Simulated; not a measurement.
# CH₃Cl₃SSn: a spread of methods and bases, part 2 of 2

Gaussian basis; the settings change from run to run. Earlier steps stand in the parts before.

## (7) B2PLYP/def2-mTZVPP

Options: high accuracy.

in.yaml reads:

```yaml
crystal:
  periodic: [false, false, false]
  atoms:
    - {symbol: C, position_ang: [0.060398, -1.480599, 0.814738]}
    - {symbol: S, position_ang: [1.341451, -0.671547, -0.193898]}
    - {symbol: Sn, position_ang: [0.138555, 1.268107, -0.780526]}
    - {symbol: Cl, position_ang: [-1.814687, 0.745988, -1.895177]}
    - {symbol: Cl, position_ang: [1.408227, 2.642840, -2.111445]}
    - {symbol: Cl, position_ang: [-0.527938, 2.447360, 1.089046]}
    - {symbol: H, position_ang: [-0.200342, -0.876940, 1.682805]}
    - {symbol: H, position_ang: [-0.825328, -1.707028, 0.223014]}
    - {symbol: H, position_ang: [0.508263, -2.414582, 1.154144]}
basis:
  gaussian: {orbitals: def2-mTZVPP}
hamiltonian: {xc: {name: B2PLYP}}
accuracy: high
```

Started as:

```console
dft run in.yaml --threads 4 --pin off --events-out ev --progress --plain --max-ram 11315MiB
```

The log of the run (excerpt; [...] marks lines left out):

```text
Functional definition: B2PLYP
  name "B2PLYP"
  cite "Grimme, J. Chem. Phys. 124, 034108 (2006) doi:10.1063/1.2148954"
  cite "Becke, Phys. Rev. A 38, 3098 (1988) doi:10.1103/PhysRevA.38.3098"
  cite "Lee, Yang & Parr, Phys. Rev. B 37, 785 (1988) doi:10.1103/PhysRevB.37.785"
[...]
3520 factors; integrals over basis functions are off by at most 1.6e-8 eV
[...]
mean field -55294.97782905 eV, -2032.0529549354 hartree, gradient 5.3e-8 eV, S^2 0.000000; 0 other end points of the search recorded, 0 dependent functions left out
25 core orbitals not correlated: weight in the atoms' cores, before any rotation towards them, 1.000 or more for the frozen orbitals, at most 0.000 for the correlated occupied ones
reference -55294.97785905 eV, -2032.0529560381 hartree; 24, 24 occupied and 129, 129 virtual orbitals, 3520 factors
second order -30.52064580 eV of doubles, -0.00000000 eV of singles
Total energy: -55303.21843342 eV, -2032.3557915604 hartree
```

Run time: 16 s. Hardware: 4 threads of Arm Neoverse V2, shared host; peak memory 1.1 GiB.

## (8) B2GP-PLYP/def2-TZVPD

Options: the search for lower states set to full.

in.yaml: that of step 7 with these lines changed.

```diff
@@ -13,4 +13,5 @@
 basis:
-  gaussian: {orbitals: def2-mTZVPP}
-hamiltonian: {xc: {name: B2PLYP}}
-accuracy: high
+  gaussian: {orbitals: def2-TZVPD}
+hamiltonian: {xc: {name: B2GP-PLYP}}
+scf: {lower_state_search: full}
+output: {forces: true}
```

The command is unchanged.

The log of the run (excerpt; [...] marks lines left out):

```text
Functional definition: B2GP-PLYP
  name "B2GP-PLYP"
  cite "Karton, Tarnopolsky, Lamère, Schatz & Martin, J. Phys. Chem. A 112, 12868 (2008) doi:10.1021/jp801805p"
  cite "Becke, Phys. Rev. A 38, 3098 (1988) doi:10.1103/PhysRevA.38.3098"
  cite "Lee, Yang & Parr, Phys. Rev. B 37, 785 (1988) doi:10.1103/PhysRevB.37.785"
[...]
2052 factors; integrals over basis functions are off by at most 8.3e-4 eV
[...]
mean field -55286.21530025 eV, -2031.7309379417 hartree, gradient 3.3e-6 eV, S^2 0.000000; 0 other end points of the search recorded, 0 dependent functions left out
25 core orbitals not correlated: weight in the atoms' cores, before any rotation towards them, 1.000 or more for the frozen orbitals, at most 0.000 for the correlated occupied ones
reference -55286.21547026 eV, -2031.7309441892 hartree; 24, 24 occupied and 255, 255 virtual orbitals, 2052 factors
second order -38.12827709 eV of doubles, -0.00000000 eV of singles
[...]
Total energy: -55299.94165001 eV, -2032.2353719911 hartree
Atom 0 at     0.060398    -1.480599     0.814738 Å, force    -0.177271    -0.146724     0.159375 eV/Å
Atom 1 at     1.341451    -0.671547    -0.193898 Å, force     0.137606     0.072255    -0.100169 eV/Å
Atom 2 at     0.138555     1.268107    -0.780526 Å, force     0.003400    -0.018511     0.009146 eV/Å
Atom 3 at    -1.814687     0.745988    -1.895177 Å, force    -0.023062     0.003191    -0.018568 eV/Å
Atom 4 at     1.408227     2.642840    -2.111445 Å, force     0.012252     0.017483    -0.015162 eV/Å
Atom 5 at    -0.527938     2.447360     1.089046 Å, force    -0.007914     0.023207     0.016667 eV/Å
Atom 6 at    -0.200342    -0.876940     1.682805 Å, force     0.021053    -0.063191    -0.087511 eV/Å
Atom 7 at    -0.825328    -1.707028     0.223014 Å, force     0.086027     0.023371     0.064534 eV/Å
Atom 8 at     0.508263    -2.414582     1.154144 Å, force    -0.052091     0.088919    -0.028312 eV/Å
Dipole moment:     0.018587    -0.500392     0.276278 e Å
```

Wall time 43 s (4 threads of Arm Neoverse V2, shared host); peak memory 1.4 GiB.

Largest force 0.280 eV/Å, dipole 2.75 D.

## (9) B97/STO-3G

in.yaml: that of step 8 with these lines changed.

```diff
@@ -13,5 +13,4 @@
 basis:
-  gaussian: {orbitals: def2-TZVPD}
-hamiltonian: {xc: {name: B2GP-PLYP}}
-scf: {lower_state_search: full}
+  gaussian: {orbitals: STO-3G}
+hamiltonian: {xc: {name: B97}}
 output: {forces: true}
```

Same command.

The log of the run (excerpt; [...] marks lines left out):

```text
Functional definition: B97
  name "B97"
  cite "Becke, J. Chem. Phys. 107, 8554 (1997) doi:10.1063/1.475007"
[...]
      + integral(e_c_pw_opposite_spin*poly(b97_u_opposite, cos0, cos1, cos2))
859 factors; integrals over basis functions are off by at most 3.0e-5 eV
[...]
mean field -211269.47587612 eV, -7764.0100348532 hartree, gradient 1.1e-5 eV, S^2 0.000000; 0 other end points of the search recorded, 0 dependent functions left out
[...]
reference -211269.47589125 eV, -7764.0100354093 hartree; 63, 63 occupied and 8, 8 virtual orbitals, 859 factors
Total energy: -211269.47589125 eV, -7764.0100354093 hartree
Atom 0 at     0.060398    -1.480599     0.814738 Å, force     0.345473     0.054153    -0.178214 eV/Å
Atom 1 at     1.341451    -0.671547    -0.193898 Å, force     0.627468     0.294615    -0.436101 eV/Å
Atom 2 at     0.138555     1.268107    -0.780526 Å, force     0.114481    -0.307030     0.125193 eV/Å
Atom 3 at    -1.814687     0.745988    -1.895177 Å, force    -0.321456    -0.055281    -0.201029 eV/Å
Atom 4 at     1.408227     2.642840    -2.111445 Å, force     0.238365     0.267087    -0.254868 eV/Å
Atom 5 at    -0.527938     2.447360     1.089046 Å, force    -0.109636     0.224774     0.290367 eV/Å
Atom 6 at    -0.200342    -0.876940     1.682805 Å, force    -0.313439     0.152587     0.495723 eV/Å
Atom 7 at    -0.825328    -1.707028     0.223014 Å, force    -0.568643    -0.185720    -0.099360 eV/Å
Atom 8 at     0.508263    -2.414582     1.154144 Å, force    -0.012613    -0.445185     0.258288 eV/Å
Dipole moment:     0.224460    -0.596792     0.242856 e Å
```

It took 2.9 s on 4 threads of Arm Neoverse V2, shared host; peak memory 0.28 GiB.

Largest force 0.819 eV/Å, dipole 3.28 D.

## (10) B97/def2-TZVP

Set apart from the defaults: charge +1, multiplicity 2, coordinates scaled by 0.96.

in.yaml reads:

```yaml
crystal:
  periodic: [false, false, false]
  atoms:
    - {symbol: C, position_ang: [0.057982, -1.421375, 0.782149]}
    - {symbol: S, position_ang: [1.287793, -0.644685, -0.186142]}
    - {symbol: Sn, position_ang: [0.133013, 1.217382, -0.749305]}
    - {symbol: Cl, position_ang: [-1.742100, 0.716149, -1.819370]}
    - {symbol: Cl, position_ang: [1.351898, 2.537126, -2.026988]}
    - {symbol: Cl, position_ang: [-0.506820, 2.349466, 1.045484]}
    - {symbol: H, position_ang: [-0.192328, -0.841863, 1.615492]}
    - {symbol: H, position_ang: [-0.792315, -1.638747, 0.214094]}
    - {symbol: H, position_ang: [0.487933, -2.317999, 1.107978]}
basis:
  gaussian: {orbitals: def2-TZVP}
total_charge: 1
magnetization: {spin_polarized: true, initial_magnetization: 1}
hamiltonian: {xc: {name: B97}}
output: {forces: true}
```

The command is unchanged.

The log of the run (excerpt; [...] marks lines left out):

```text
Functional definition: B97
  name "B97"
  cite "Becke, J. Chem. Phys. 107, 8554 (1997) doi:10.1063/1.475007"
[...]
      + integral(e_c_pw_opposite_spin*poly(b97_u_opposite, cos0, cos1, cos2))
1804 factors; their error is unknown
[...]
mean field -55311.00214424 eV, -2032.6418376571 hartree, gradient 2.2e-5 eV, S^2 0.754349; 8 other end points of the search recorded, 0 dependent functions left out
[...]
reference -55311.00217297 eV, -2032.6418387129 hartree; 49, 48 occupied and 198, 199 virtual orbitals, 1804 factors
Total energy: -55311.00217297 eV, -2032.6418387129 hartree
Atom 0 at     0.057982    -1.421375     0.782149 Å, force     0.972976    -0.529955    -0.114514 eV/Å
Atom 1 at     1.287793    -0.644685    -0.186142 Å, force     2.346018    -2.286857     0.294690 eV/Å
Atom 2 at     0.133013     1.217382    -0.749305 Å, force    -1.301406     2.690945    -0.972449 eV/Å
Atom 3 at    -1.742100     0.716149    -1.819370 Å, force    -1.294763    -0.769502    -0.799309 eV/Å
Atom 4 at     1.351898     2.537126    -2.026988 Å, force     1.157442     0.805935    -0.958538 eV/Å
Atom 5 at    -0.506820     2.349466     1.045484 Å, force    -0.269531     0.585420     1.579006 eV/Å
Atom 6 at    -0.192328    -0.841863     1.615492 Å, force    -0.559491     1.247824     1.449928 eV/Å
Atom 7 at    -0.792315    -1.638747     0.214094 Å, force    -1.650747    -0.201640    -1.098846 eV/Å
Atom 8 at     0.487933    -2.317999     1.107978 Å, force     0.599502    -1.542170     0.620031 eV/Å
Dipole moment:     0.367613    -1.400834     0.638702 e Å
```

It took 51 s on 4 threads of Arm Neoverse V2, shared host; peak memory 1.8 GiB.

Largest force 3.289 eV/Å, ⟨S²⟩ 0.754.

## (11) All runs side by side

```tsv
level	charge	multiplicity	geometry	functions	energy (eV)	time
wB97/ANO-RCC-VTZP	0	1	relaxed	276	-217730.321	32 s
PBE/def2-SVPD	0	1	shaken	184	-55288.309	3.2 s
MP2/ANO-RCC-VTZP	1	2	relaxed	276	-217583.505	3.3 min
RPBE/def2-mTZVP	0	1	shaken	152	-55321.271	4 s
wB97/x2c-TZVPPall	0	1	relaxed	301	-217732.919	27 s
B2PLYP/def2-mTZVPP	0	1	relaxed	178	-55303.218	16 s
B2GP-PLYP/def2-TZVPD	0	1	relaxed	304	-55299.942	43 s
B97/STO-3G	0	1	relaxed	71	-211269.476	2.9 s
B97/def2-TZVP	1	2	scaled	247	-55311.002	51 s
```

## (12) Results

What follows sums up all 2 parts.

| quantity | value |
| --- | --- |
| runs | 9 |
| quickest | B97/STO-3G, 2.9 s |
| slowest | MP2/ANO-RCC-VTZP, 3.3 min |
| spread of total energies, same state and geometry | 162433.0 eV |
| dipole, same state and geometry | 2.69 to 3.28 D |

**Reading.** MP2/ANO-RCC-VTZP took 69 times as long as B97/STO-3G. The jobs differ in tasks and options as well as level. Total energies at one charge and spin differ by 162433 eV between levels, so only differences within one level mean anything. Some of these runs are scalar-relativistic and others not, which shifts the totals of all-electron atoms past neon by several eV an atom and more; core potentials, where a basis has them, take the core out of the total altogether. At the PBE0-D4/def2-TZVP geometry and in the same state, the sound runs without point charges leave forces up to 0.82 eV/Å (B97/STO-3G), against 8.9 eV/Å where the atoms were moved. At that geometry and state the dipole changes by 22 % between the lowest and highest value.
